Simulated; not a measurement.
# GeNH4 (doublet): correlated methods under varied settings, part 2 of 3

Gaussian basis; the settings change from run to run.

## 8. MRCISD+Q(relaxed)(3,3)/STO-3G

The input, in.yaml:

```yaml
crystal:
  periodic: [false, false, false]
  atoms:
    - {symbol: Ge, position_ang: [0.000000, 0.013176, 0.296556]}
    - {symbol: N, position_ang: [0.000000, -0.127734, -1.567079]}
    - {symbol: H, position_ang: [0.000000, 1.462996, 0.821916]}
    - {symbol: H, position_ang: [1.257753, -0.722789, 0.783980]}
    - {symbol: H, position_ang: [-1.257753, -0.722789, 0.783980]}
    - {symbol: H, position_ang: [0.000000, 0.808032, -1.985333]}
basis:
  gaussian: {orbitals: STO-3G}
magnetization: {spin_polarized: false, initial_magnetization: 1}
correlation: {method: fic_mrcisd_q_relaxed, electrons: valence, active_space: {window: {electrons: 3, orbitals: 3}, states: [{multiplicity: 2, weights: [1, 1, 0.5, 0.5]}, {multiplicity: 4, weights: [1]}], root: 1}}
accuracy: high
```

Run with:

```bash
$ dft run in.yaml --threads 1 --pin off --events-out ev --progress --plain --max-ram 2393MiB
```

The program printed:

```text
Functional definition: HF
  name "HF"
  cite "Fock, Z. Phys. 61, 126 (1930) doi:10.1007/BF01340294"
  parent pbe
  exchange = exact_x
  correlation = 0
412 factors; integrals over basis functions are off by at most 4.0e-9 eV
mean field evaluation 1: about -57354.6536 eV, gradient 1.3e1 eV
mean field evaluation 2: about -57354.6867 eV, gradient 1.3e1 eV
mean field evaluation 4: about -57355.7238 eV, gradient 9.6e-1 eV
mean field evaluation 8: about -57355.7291 eV, gradient 2.2e-5 eV
mean field -57355.72911960 eV, -2107.7841680357 hartree, gradient 1.4e-8 eV, S^2 0.750000; 0 other end points of the search recorded, 0 dependent functions left out
reference -57355.72911960 eV, -2107.7841680357 hartree; 22, 21 occupied and 5, 6 virtual orbitals, 412 factors
state -57355.81350360 eV, -2107.7872690906 hartree
state -57353.58693172 eV, -2107.7054440832 hartree
state -57345.47103519 eV, -2107.4071903870 hartree
state -57345.01002958 eV, -2107.3902487433 hartree
contracted CI cycle   1: correlation -0.00000000 eV, -0.0000000000 hartree, residual 1.03e1 eV
contracted CI cycle   2: correlation -2.44352095 eV, -0.0897977386 hartree, residual 2.20e0 eV
contracted CI cycle   3: correlation -2.55081859 eV, -0.0937408543 hartree, residual 5.03e-1 eV
contracted CI cycle   4: correlation -2.55630978 eV, -0.0939426518 hartree, residual 1.40e-1 eV
contracted CI cycle   5: correlation -2.55679743 eV, -0.0939605724 hartree, residual 4.39e-2 eV
contracted CI cycle   6: correlation -2.55684468 eV, -0.0939623089 hartree, residual 1.45e-2 eV
contracted CI cycle   7: correlation -2.55684942 eV, -0.0939624832 hartree, residual 5.72e-3 eV
contracted CI cycle   8: correlation -2.55685011 eV, -0.0939625085 hartree, residual 2.08e-3 eV
contracted CI cycle   9: correlation -2.55685020 eV, -0.0939625117 hartree, residual 7.13e-4 eV
contracted CI cycle  10: correlation -2.55685021 eV, -0.0939625120 hartree, residual 2.28e-4 eV
contracted CI cycle  11: correlation -2.55685021 eV, -0.0939625120 hartree, residual 7.40e-5 eV
contracted CI cycle  12: correlation -2.55685021 eV, -0.0939625120 hartree, residual 2.18e-5 eV
contracted CI cycle  13: correlation -2.55685021 eV, -0.0939625120 hartree, residual 6.88e-6 eV
state -57355.81350360 eV, -2107.7872690906 hartree; corrected -57358.54231731 eV, -2107.8875511449 hartree
contracted CI cycle   1: correlation 0.00000000 eV, 0.0000000000 hartree, residual 1.04e1 eV
contracted CI cycle   2: correlation -2.57823306 eV, -0.0947483173 hartree, residual 2.14e0 eV
contracted CI cycle   3: correlation -2.69501694 eV, -0.0990400456 hartree, residual 5.79e-1 eV
contracted CI cycle   4: correlation -2.70506039 eV, -0.0994091358 hartree, residual 2.39e-1 eV
contracted CI cycle   5: correlation -2.70727719 eV, -0.0994906018 hartree, residual 1.05e-1 eV
contracted CI cycle   6: correlation -2.70760345 eV, -0.0995025917 hartree, residual 4.11e-2 eV
contracted CI cycle   7: correlation -2.70765145 eV, -0.0995043556 hartree, residual 1.48e-2 eV
contracted CI cycle   8: correlation -2.70765622 eV, -0.0995045307 hartree, residual 5.68e-3 eV
contracted CI cycle   9: correlation -2.70765682 eV, -0.0995045527 hartree, residual 2.16e-3 eV
contracted CI cycle  10: correlation -2.70765691 eV, -0.0995045559 hartree, residual 8.27e-4 eV
contracted CI cycle  11: correlation -2.70765692 eV, -0.0995045565 hartree, residual 2.69e-4 eV
contracted CI cycle  12: correlation -2.70765692 eV, -0.0995045565 hartree, residual 9.55e-5 eV
contracted CI cycle  13: correlation -2.70765692 eV, -0.0995045565 hartree, residual 3.07e-5 eV
contracted CI cycle  14: correlation -2.70765692 eV, -0.0995045565 hartree, residual 9.79e-6 eV
contracted CI cycle  15: correlation -2.70765692 eV, -0.0995045565 hartree, residual 3.41e-6 eV
state -57353.58693172 eV, -2107.7054440832 hartree; corrected -57356.52467276 eV, -2107.8134040751 hartree
contracted CI cycle   1: correlation 0.00000000 eV, 0.0000000000 hartree, residual 9.99e0 eV
contracted CI cycle   2: correlation -2.56820279 eV, -0.0943797118 hartree, residual 2.44e0 eV
contracted CI cycle   3: correlation -2.74163545 eV, -0.1007532445 hartree, residual 1.15e0 eV
contracted CI cycle   4: correlation -2.83080546 eV, -0.1040301818 hartree, residual 1.13e0 eV
contracted CI cycle   5: correlation -3.04203315 eV, -0.1117926561 hartree, residual 3.64e0 eV
contracted CI cycle   6: correlation -2.40870367 eV, -0.0885182273 hartree, residual 3.15e0 eV
contracted CI cycle   7: correlation -2.73810521 eV, -0.1006235106 hartree, residual 8.33e0 eV
contracted CI cycle   8: correlation -2.54741153 eV, -0.0936156469 hartree, residual 4.01e0 eV
contracted CI cycle   9: correlation -2.58278945 eV, -0.0949157615 hartree, residual 5.19e-1 eV
contracted CI cycle  10: correlation -2.57797323 eV, -0.0947387689 hartree, residual 6.15e0 eV
contracted CI cycle  11: correlation -2.58226223 eV, -0.0948963866 hartree, residual 9.24e-1 eV
contracted CI cycle  12: correlation -2.58683587 eV, -0.0950644647 hartree, residual 1.05e0 eV
contracted CI cycle  13: correlation -2.58940431 eV, -0.0951588534 hartree, residual 4.56e-1 eV
contracted CI cycle  14: correlation -2.59033924 eV, -0.0951932113 hartree, residual 9.26e-1 eV
contracted CI cycle  15: correlation -2.58476317 eV, -0.0949882945 hartree, residual 3.95e-1 eV
contracted CI cycle  16: correlation -2.58611040 eV, -0.0950378043 hartree, residual 2.26e-1 eV
contracted CI cycle  17: correlation -2.60617263 eV, -0.0957750776 hartree, residual 4.86e0 eV
contracted CI cycle  18: correlation -2.54539444 eV, -0.0935415203 hartree, residual 6.26e0 eV
contracted CI cycle  19: correlation -2.57686573 eV, -0.0946980691 hartree, residual 5.26e0 eV
contracted CI cycle  20: correlation -2.60198338 eV, -0.0956211257 hartree, residual 2.35e0 eV
contracted CI cycle  21: correlation -2.61024378 eV, -0.0959246897 hartree, residual 3.07e0 eV
contracted CI cycle  22: correlation -2.63066144 eV, -0.0966750249 hartree, residual 2.14e0 eV
contracted CI cycle  23: correlation -2.63437366 eV, -0.0968114463 hartree, residual 2.87e0 eV
contracted CI cycle  24: correlation -2.67600419 eV, -0.0983413402 hartree, residual 3.71e0 eV
contracted CI cycle  25: correlation -2.67701464 eV, -0.0983784734 hartree, residual 4.11e0 eV
contracted CI cycle  26: correlation -2.50819042 eV, -0.0921742978 hartree, residual 5.30e0 eV
contracted CI cycle  27: correlation -2.51775030 eV, -0.0925256171 hartree, residual 4.03e0 eV
contracted CI cycle  28: correlation -2.94427465 eV, -0.1082000977 hartree, residual 7.82e0 eV
contracted CI cycle  29: correlation -3.15167194 eV, -0.1158218075 hartree, residual 5.51e0 eV
contracted CI cycle  30: correlation -2.64728006 eV, -0.0972857478 hartree, residual 1.50e0 eV
contracted CI cycle  31: correlation -2.70791660 eV, -0.0995140994 hartree, residual 9.84e-1 eV
contracted CI cycle  32: correlation -2.91705454 eV, -0.1071997771 hartree, residual 2.97e0 eV
contracted CI cycle  33: correlation -2.99184449 eV, -0.1099482572 hartree, residual 1.76e0 eV
contracted CI cycle  34: correlation -2.89672380 eV, -0.1064526362 hartree, residual 3.93e0 eV
contracted CI cycle  35: correlation -2.24479660 eV, -0.0824947535 hartree, residual 5.64e0 eV
contracted CI cycle  36: correlation -2.53824573 eV, -0.0932788102 hartree, residual 1.12e0 eV
contracted CI cycle  37: correlation -2.58442175 eV, -0.0949757477 hartree, residual 1.06e0 eV
contracted CI cycle  38: correlation -2.64112715 eV, -0.0970596326 hartree, residual 7.08e-1 eV
contracted CI cycle  39: correlation -2.68338625 eV, -0.0986126258 hartree, residual 1.47e0 eV
contracted CI cycle  40: correlation -2.58104049 eV, -0.0948514886 hartree, residual 1.25e0 eV
contracted CI cycle  41: correlation -2.58121601 eV, -0.0948579388 hartree, residual 1.05e0 eV
contracted CI cycle  42: correlation -2.58027229 eV, -0.0948232578 hartree, residual 5.91e-1 eV
contracted CI cycle  43: correlation -2.59676545 eV, -0.0954293701 hartree, residual 1.14e0 eV
contracted CI cycle  44: correlation -2.61288236 eV, -0.0960216555 hartree, residual 1.43e0 eV
contracted CI cycle  45: correlation -2.60064378 eV, -0.0955718963 hartree, residual 1.70e0 eV
contracted CI cycle  46: correlation -2.58268209 eV, -0.0949118163 hartree, residual 4.27e-1 eV
contracted CI cycle  47: correlation -2.58615476 eV, -0.0950394345 hartree, residual 3.28e-1 eV
contracted CI cycle  48: correlation -2.57887703 eV, -0.0947719828 hartree, residual 1.74e0 eV
contracted CI cycle  49: correlation -2.65967419 eV, -0.0977412237 hartree, residual 4.32e0 eV
contracted CI cycle  50: correlation -2.57479241 eV, -0.0946218759 hartree, residual 1.93e0 eV
contracted CI cycle  51: correlation -2.58479853 eV, -0.0949895938 hartree, residual 8.21e-1 eV
contracted CI cycle  52: correlation -2.69371174 eV, -0.0989920806 hartree, residual 9.45e0 eV
contracted CI cycle  53: correlation -2.59243497 eV, -0.0952702281 hartree, residual 3.14e-1 eV
contracted CI cycle  54: correlation -2.59494361 eV, -0.0953624188 hartree, residual 3.10e-1 eV
contracted CI cycle  55: correlation -2.61879288 eV, -0.0962388634 hartree, residual 2.09e0 eV
contracted CI cycle  56: correlation -2.58480212 eV, -0.0949897258 hartree, residual 4.29e-1 eV
contracted CI cycle  57: correlation -2.58765317 eV, -0.0950945002 hartree, residual 9.70e-1 eV
contracted CI cycle  58: correlation -2.60338940 eV, -0.0956727956 hartree, residual 4.80e0 eV
contracted CI cycle  59: correlation -2.58764209 eV, -0.0950940928 hartree, residual 8.01e-2 eV
contracted CI cycle  60: correlation -2.58778268 eV, -0.0950992596 hartree, residual 6.30e-2 eV
contracted CI cycle  61: correlation -2.58026259 eV, -0.0948229012 hartree, residual 2.32e0 eV
contracted CI cycle  62: correlation -2.58573913 eV, -0.0950241605 hartree, residual 3.56e-1 eV
contracted CI cycle  63: correlation -2.59563335 eV, -0.0953877662 hartree, residual 2.89e0 eV
contracted CI cycle  64: correlation -2.58735811 eV, -0.0950836569 hartree, residual 7.37e-2 eV
contracted CI cycle  65: correlation -2.58751121 eV, -0.0950892830 hartree, residual 6.55e-2 eV
contracted CI cycle  66: correlation -2.58758436 eV, -0.0950919715 hartree, residual 1.66e-1 eV
contracted CI cycle  67: correlation -2.58745049 eV, -0.0950870515 hartree, residual 1.40e-1 eV
contracted CI cycle  68: correlation -2.58777547 eV, -0.0950989945 hartree, residual 8.44e-2 eV
contracted CI cycle  69: correlation -2.56885356 eV, -0.0944036272 hartree, residual 3.52e0 eV
contracted CI cycle  70: correlation -2.58741145 eV, -0.0950856168 hartree, residual 2.37e-1 eV
contracted CI cycle  71: correlation -2.58751600 eV, -0.0950894590 hartree, residual 1.34e-1 eV
contracted CI cycle  72: correlation -2.58737681 eV, -0.0950843439 hartree, residual 3.53e-2 eV
contracted CI cycle  73: correlation -2.58739851 eV, -0.0950851414 hartree, residual 2.56e-2 eV
contracted CI cycle  74: correlation -2.58749368 eV, -0.0950886389 hartree, residual 9.20e-2 eV
contracted CI cycle  75: correlation -2.58746383 eV, -0.0950875420 hartree, residual 3.68e-2 eV
contracted CI cycle  76: correlation -2.58752584 eV, -0.0950898206 hartree, residual 1.14e-1 eV
contracted CI cycle  77: correlation -2.58731145 eV, -0.0950819422 hartree, residual 6.92e-2 eV
contracted CI cycle  78: correlation -2.58735765 eV, -0.0950836398 hartree, residual 2.69e-2 eV
contracted CI cycle  79: correlation -2.58738256 eV, -0.0950845551 hartree, residual 2.27e-2 eV
contracted CI cycle  80: correlation -2.58737481 eV, -0.0950842705 hartree, residual 7.20e-3 eV
contracted CI cycle  81: correlation -2.58737617 eV, -0.0950843205 hartree, residual 6.91e-3 eV
contracted CI cycle  82: correlation -2.58737880 eV, -0.0950844173 hartree, residual 1.24e-2 eV
contracted CI cycle  83: correlation -2.58737948 eV, -0.0950844421 hartree, residual 7.55e-3 eV
contracted CI cycle  84: correlation -2.58737884 eV, -0.0950844187 hartree, residual 1.22e-2 eV
contracted CI cycle  85: correlation -2.58737333 eV, -0.0950842162 hartree, residual 9.31e-3 eV
contracted CI cycle  86: correlation -2.58737444 eV, -0.0950842568 hartree, residual 3.78e-3 eV
contracted CI cycle  87: correlation -2.58736625 eV, -0.0950839561 hartree, residual 1.36e-1 eV
contracted CI cycle  88: correlation -2.58737486 eV, -0.0950842725 hartree, residual 4.67e-3 eV
contracted CI cycle  89: correlation -2.58737501 eV, -0.0950842779 hartree, residual 1.67e-3 eV
contracted CI cycle  90: correlation -2.58737511 eV, -0.0950842815 hartree, residual 2.36e-3 eV
contracted CI cycle  91: correlation -2.58737527 eV, -0.0950842873 hartree, residual 3.28e-3 eV
contracted CI cycle  92: correlation -2.58737526 eV, -0.0950842870 hartree, residual 3.70e-3 eV
contracted CI cycle  93: correlation -2.58737478 eV, -0.0950842693 hartree, residual 3.86e-3 eV
contracted CI cycle  94: correlation -2.58737492 eV, -0.0950842745 hartree, residual 1.11e-3 eV
contracted CI cycle  95: correlation -2.58737497 eV, -0.0950842765 hartree, residual 5.84e-3 eV
contracted CI cycle  96: correlation -2.58737500 eV, -0.0950842776 hartree, residual 6.81e-3 eV
contracted CI cycle  97: correlation -2.58737495 eV, -0.0950842756 hartree, residual 2.84e-4 eV
contracted CI cycle  98: correlation -2.58737495 eV, -0.0950842757 hartree, residual 3.21e-4 eV
contracted CI cycle  99: correlation -2.58737492 eV, -0.0950842746 hartree, residual 2.27e-3 eV
contracted CI cycle 100: correlation -2.58737533 eV, -0.0950842897 hartree, residual 1.93e-2 eV
contracted CI cycle 101: correlation -2.58737493 eV, -0.0950842750 hartree, residual 1.31e-3 eV
contracted CI cycle 102: correlation -2.58737494 eV, -0.0950842754 hartree, residual 2.44e-4 eV
contracted CI cycle 103: correlation -2.58737494 eV, -0.0950842754 hartree, residual 1.04e-4 eV
contracted CI cycle 104: correlation -2.58737494 eV, -0.0950842754 hartree, residual 3.04e-4 eV
contracted CI cycle 105: correlation -2.58737494 eV, -0.0950842754 hartree, residual 6.67e-5 eV
contracted CI cycle 106: correlation -2.58737494 eV, -0.0950842754 hartree, residual 7.64e-5 eV
contracted CI cycle 107: correlation -2.58737494 eV, -0.0950842754 hartree, residual 6.41e-4 eV
contracted CI cycle 108: correlation -2.58737494 eV, -0.0950842754 hartree, residual 1.31e-3 eV
contracted CI cycle 109: correlation -2.58737494 eV, -0.0950842754 hartree, residual 5.46e-4 eV
contracted CI cycle 110: correlation -2.58737494 eV, -0.0950842754 hartree, residual 5.39e-5 eV
contracted CI cycle 111: correlation -2.58737494 eV, -0.0950842754 hartree, residual 2.73e-5 eV
contracted CI cycle 112: correlation -2.58737494 eV, -0.0950842754 hartree, residual 7.91e-5 eV
contracted CI cycle 113: correlation -2.58737494 eV, -0.0950842754 hartree, residual 2.73e-5 eV
contracted CI cycle 114: correlation -2.58737494 eV, -0.0950842754 hartree, residual 1.49e-5 eV
contracted CI cycle 115: correlation -2.58737494 eV, -0.0950842754 hartree, residual 1.94e-4 eV
contracted CI cycle 116: correlation -2.58737494 eV, -0.0950842754 hartree, residual 4.66e-5 eV
contracted CI cycle 117: correlation -2.58737494 eV, -0.0950842754 hartree, residual 3.92e-5 eV
contracted CI cycle 118: correlation -2.58737494 eV, -0.0950842754 hartree, residual 1.30e-5 eV
contracted CI cycle 119: correlation -2.58737494 eV, -0.0950842754 hartree, residual 5.47e-6 eV
contracted CI cycle 120: correlation -2.58737494 eV, -0.0950842754 hartree, residual 7.10e-6 eV
contracted CI cycle 121: correlation -2.58737494 eV, -0.0950842754 hartree, residual 1.02e-5 eV
contracted CI cycle 122: correlation -2.58737494 eV, -0.0950842754 hartree, residual 4.66e-6 eV
contracted CI cycle 123: correlation -2.58737494 eV, -0.0950842754 hartree, residual 7.98e-6 eV
contracted CI cycle 124: correlation -2.58737494 eV, -0.0950842754 hartree, residual 7.24e-6 eV
contracted CI cycle 125: correlation -2.58737494 eV, -0.0950842754 hartree, residual 4.65e-6 eV
contracted CI cycle 126: correlation -2.58737494 eV, -0.0950842754 hartree, residual 3.98e-6 eV
contracted CI cycle 127: correlation -2.58737494 eV, -0.0950842754 hartree, residual 1.69e-6 eV
contracted CI cycle 128: correlation -2.58737494 eV, -0.0950842754 hartree, residual 8.15e-7 eV
contracted CI cycle 129: correlation -2.58737494 eV, -0.0950842754 hartree, residual 1.53e-6 eV
contracted CI cycle 130: correlation -2.58737494 eV, -0.0950842754 hartree, residual 9.24e-7 eV
contracted CI cycle 131: correlation -2.58737494 eV, -0.0950842754 hartree, residual 1.71e-6 eV
contracted CI cycle 132: correlation -2.58737494 eV, -0.0950842754 hartree, residual 1.74e-6 eV
contracted CI cycle 133: correlation -2.58737494 eV, -0.0950842754 hartree, residual 2.54e-6 eV
contracted CI cycle 134: correlation -2.58737494 eV, -0.0950842754 hartree, residual 8.44e-7 eV
contracted CI cycle 135: correlation -2.58737494 eV, -0.0950842754 hartree, residual 3.71e-7 eV
contracted CI cycle 136: correlation -2.58737494 eV, -0.0950842754 hartree, residual 1.73e-7 eV
contracted CI cycle 137: correlation -2.58737494 eV, -0.0950842754 hartree, residual 2.07e-7 eV
contracted CI cycle 138: correlation -2.58737494 eV, -0.0950842754 hartree, residual 2.28e-7 eV
contracted CI cycle 139: correlation -2.58737494 eV, -0.0950842754 hartree, residual 4.93e-7 eV
contracted CI cycle 140: correlation -2.58737494 eV, -0.0950842754 hartree, residual 5.07e-7 eV
contracted CI cycle 141: correlation -2.58737494 eV, -0.0950842754 hartree, residual 2.10e-7 eV
contracted CI cycle 142: correlation -2.58737494 eV, -0.0950842754 hartree, residual 1.17e-7 eV
state -57345.47103519 eV, -2107.4071903870 hartree; corrected -57348.72294186 eV, -2107.5266957526 hartree
contracted CI cycle   1: correlation 0.00000000 eV, 0.0000000000 hartree, residual 9.90e0 eV
contracted CI cycle   2: correlation -2.51648176 eV, -0.0924789991 hartree, residual 2.29e0 eV
contracted CI cycle   3: correlation -2.66134289 eV, -0.0978025473 hartree, residual 6.67e-1 eV
contracted CI cycle   4: correlation -2.67742662 eV, -0.0983936133 hartree, residual 3.55e-1 eV
contracted CI cycle   5: correlation -2.68200708 eV, -0.0985619422 hartree, residual 1.91e-1 eV
contracted CI cycle   6: correlation -2.68401771 eV, -0.0986358315 hartree, residual 1.67e-1 eV
contracted CI cycle   7: correlation -2.68436322 eV, -0.0986485288 hartree, residual 2.58e-1 eV
contracted CI cycle   8: correlation -2.68161523 eV, -0.0985475421 hartree, residual 1.79e0 eV
contracted CI cycle   9: correlation -2.68487697 eV, -0.0986674086 hartree, residual 4.89e-2 eV
contracted CI cycle  10: correlation -2.68498048 eV, -0.0986712126 hartree, residual 4.53e-2 eV
contracted CI cycle  11: correlation -2.68503688 eV, -0.0986732855 hartree, residual 2.13e-2 eV
contracted CI cycle  12: correlation -2.68505924 eV, -0.0986741070 hartree, residual 1.56e-2 eV
contracted CI cycle  13: correlation -2.68506829 eV, -0.0986744397 hartree, residual 9.55e-3 eV
contracted CI cycle  14: correlation -2.68507153 eV, -0.0986745587 hartree, residual 4.94e-3 eV
contracted CI cycle  15: correlation -2.68507233 eV, -0.0986745880 hartree, residual 2.70e-3 eV
contracted CI cycle  16: correlation -2.68507255 eV, -0.0986745961 hartree, residual 1.25e-3 eV
contracted CI cycle  17: correlation -2.68507259 eV, -0.0986745975 hartree, residual 5.85e-4 eV
contracted CI cycle  18: correlation -2.68507259 eV, -0.0986745978 hartree, residual 2.77e-4 eV
contracted CI cycle  19: correlation -2.68507260 eV, -0.0986745979 hartree, residual 1.13e-4 eV
contracted CI cycle  20: correlation -2.68507260 eV, -0.0986745979 hartree, residual 6.95e-5 eV
contracted CI cycle  21: correlation -2.68507260 eV, -0.0986745979 hartree, residual 3.81e-5 eV
contracted CI cycle  22: correlation -2.68507260 eV, -0.0986745979 hartree, residual 9.05e-5 eV
contracted CI cycle  23: correlation -2.68507260 eV, -0.0986745979 hartree, residual 5.26e-5 eV
contracted CI cycle  24: correlation -2.68507260 eV, -0.0986745979 hartree, residual 5.42e-5 eV
contracted CI cycle  25: correlation -2.68507260 eV, -0.0986745979 hartree, residual 2.16e-5 eV
contracted CI cycle  26: correlation -2.68507260 eV, -0.0986745979 hartree, residual 7.12e-6 eV
contracted CI cycle  27: correlation -2.68507260 eV, -0.0986745979 hartree, residual 3.56e-6 eV
contracted CI cycle  28: correlation -2.68507260 eV, -0.0986745979 hartree, residual 1.59e-6 eV
contracted CI cycle  29: correlation -2.68507260 eV, -0.0986745979 hartree, residual 8.92e-7 eV
state -57345.01002958 eV, -2107.3902487433 hartree; corrected -57347.97086307 eV, -2107.4990573669 hartree
state -57347.62030199 eV, -2107.4861744848 hartree
contracted CI cycle   1: correlation 0.00000000 eV, 0.0000000000 hartree, residual 9.56e0 eV
contracted CI cycle   2: correlation -2.25723568 eV, -0.0829518812 hartree, residual 2.04e0 eV
contracted CI cycle   3: correlation -2.35932598 eV, -0.0867036307 hartree, residual 5.54e-1 eV
contracted CI cycle   4: correlation -2.36924883 eV, -0.0870682886 hartree, residual 2.14e-1 eV
contracted CI cycle   5: correlation -2.37087942 eV, -0.0871282116 hartree, residual 9.70e-2 eV
contracted CI cycle   6: correlation -2.37111744 eV, -0.0871369586 hartree, residual 4.12e-2 eV
contracted CI cycle   7: correlation -2.37116038 eV, -0.0871385366 hartree, residual 1.77e-2 eV
contracted CI cycle   8: correlation -2.37116685 eV, -0.0871387745 hartree, residual 6.37e-3 eV
contracted CI cycle   9: correlation -2.37116782 eV, -0.0871388100 hartree, residual 3.01e-3 eV
contracted CI cycle  10: correlation -2.37116805 eV, -0.0871388185 hartree, residual 1.49e-3 eV
contracted CI cycle  11: correlation -2.37116810 eV, -0.0871388205 hartree, residual 6.18e-4 eV
contracted CI cycle  12: correlation -2.37116811 eV, -0.0871388209 hartree, residual 2.61e-4 eV
contracted CI cycle  13: correlation -2.37116812 eV, -0.0871388210 hartree, residual 1.21e-4 eV
contracted CI cycle  14: correlation -2.37116812 eV, -0.0871388210 hartree, residual 5.48e-5 eV
contracted CI cycle  15: correlation -2.37116812 eV, -0.0871388210 hartree, residual 2.40e-5 eV
state -57347.62030199 eV, -2107.4861744848 hartree; corrected -57350.16425075 eV, -2107.5796628776 hartree
Total energy: -57356.52467276 eV, -2107.8134040751 hartree
```

It took 3.6 s on 1 thread of AMD EPYC 7R43, shared host.


[end of part 2 of 3]
